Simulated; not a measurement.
A first try at a charge-density difference against the sublattices of HgPt₃, space group Cmmm, using the program's Python interface.

`drho_hgpt3.py`:
```python
"""Density of HgPt3 less that of its sublattices."""

import dft as az
import numpy as np

VECTORS = np.array([
    [2.914379, -3.972594, 0.0],
    [2.914379, 3.972594, 0.0],
    [0.0, 0.0, 2.905684],
])
SITES = [
    ("Hg", [0.0, 0.0, 0.0]),
    ("Pt", [0.5, 0.5, 0.0]),
    ("Pt", [0.0, 0.5, 0.5]),
    ("Pt", [0.5, 0.0, 0.5]),
]


def make_crystal(cell):
    crystal = az.Crystal(lattice=az.Lattice.of(cell))
    for symbol, position in SITES:
        crystal = crystal.atom(symbol, position)
    return crystal


def main() -> None:
    # same cell, cutoff and mesh for the crystal and its parts
    def solve(crystal):
        return (
            crystal.calculation()
            .functional("pbesol")
            .occupations("gaussian")
            .scf(conv_thr=100)
            .basis(460, grid_basis="typed")
            .kpoints(5, 5, 8)
            .density()
            .run(threads=1)
        )


    whole = solve(make_crystal(VECTORS))
    difference = whole.density().channels[0].density_e_per_ang3.copy()
    binding = whole.report["free_energy_ev"]
    for element in ["Hg", "Pt"]:
        part = az.Crystal(lattice=az.Lattice.of(VECTORS))
        for symbol, position in SITES:
            if symbol == element:
                part = part.atom(symbol, position)
        alone = solve(part)
        difference -= alone.density().channels[0].density_e_per_ang3
        binding -= alone.report["free_energy_ev"]
        print(f"{element} sublattice: {alone.report['n_electrons']:g} electrons, {alone.report['n_iterations']} iterations")

    voxel = abs(np.linalg.det(VECTORS)) / difference.size
    print(f"energy of the crystal less its unpolarised sublattices: {binding / len(SITES):.4f} eV/atom")
    print(f"net charge of the difference {difference.sum() * voxel:.5f} e, charge rearranged {0.5 * np.abs(difference).sum() * voxel:.3f} e")
    print(f"extremes {difference.min():.4f} and {difference.max():.4f} e/A^3")
    for (symbol, position) in SITES:
        index = tuple(int(round(p * n)) % n for p, n in zip(position, difference.shape))
        print(f"  change of the pseudo-density at the grid point nearest {symbol}: {difference[index]:+.4f} e/A^3")


if __name__ == "__main__":
    main()
```

```console
$ python drho_hgpt3.py
Traceback (most recent call last):
  File "drho_hgpt3.py", line 64, in <module>
    main()
    ~~~~^^
  File "drho_hgpt3.py", line 41, in main
    whole = solve(make_crystal(VECTORS))
  File "drho_hgpt3.py", line 33, in solve
    .scf(conv_thr=100)
     ~~~^^^^^^^^^^^^^^
TypeError: ScfStep.scf() got an unexpected keyword argument 'conv_thr'
```

Find the fault and give the corrected script.

The fault: the step has no keyword conv_thr; its name for that setting is tolerance, and without it the default holds. The correction:

```diff
--- before
+++ after
@@ -32,3 +32,2 @@
             .occupations("gaussian")
-            .scf(conv_thr=100)
             .basis(460, grid_basis="typed")
```

The mended script runs so:

```console
$ python drho_hgpt3.py
Hg sublattice: 20 electrons, 6 iterations
Pt sublattice: 54 electrons, 7 iterations
energy of the crystal less its unpolarised sublattices: -0.6949 eV/atom
net charge of the difference 0.00000 e, charge rearranged 0.535 e
extremes -0.3765 and 0.2083 e/A^3
  change of the pseudo-density at the grid point nearest Hg: -0.3765 e/A^3
  change of the pseudo-density at the grid point nearest Pt: -0.0197 e/A^3
  change of the pseudo-density at the grid point nearest Pt: -0.0291 e/A^3
  change of the pseudo-density at the grid point nearest Pt: -0.0291 e/A^3
```

What to keep in mind:
- Spin-orbit coupling, which matters for elements this heavy, is left out.
- The fields are valence quantities on the plane-wave grid; their values near the nuclei depend on the potentials.
- The structure comes from a database of computed cells and needn't be a stable or known phase.
- Charge moved counts every rearrangement, bonding and polarisation too, and is no transfer between atoms; the bare sublattices are artificial references. Values near the nuclei depend on the potentials.
- It ran for 13 s on 1 thread of Arm Neoverse V1, on a shared host, peak memory 0.44 GiB.
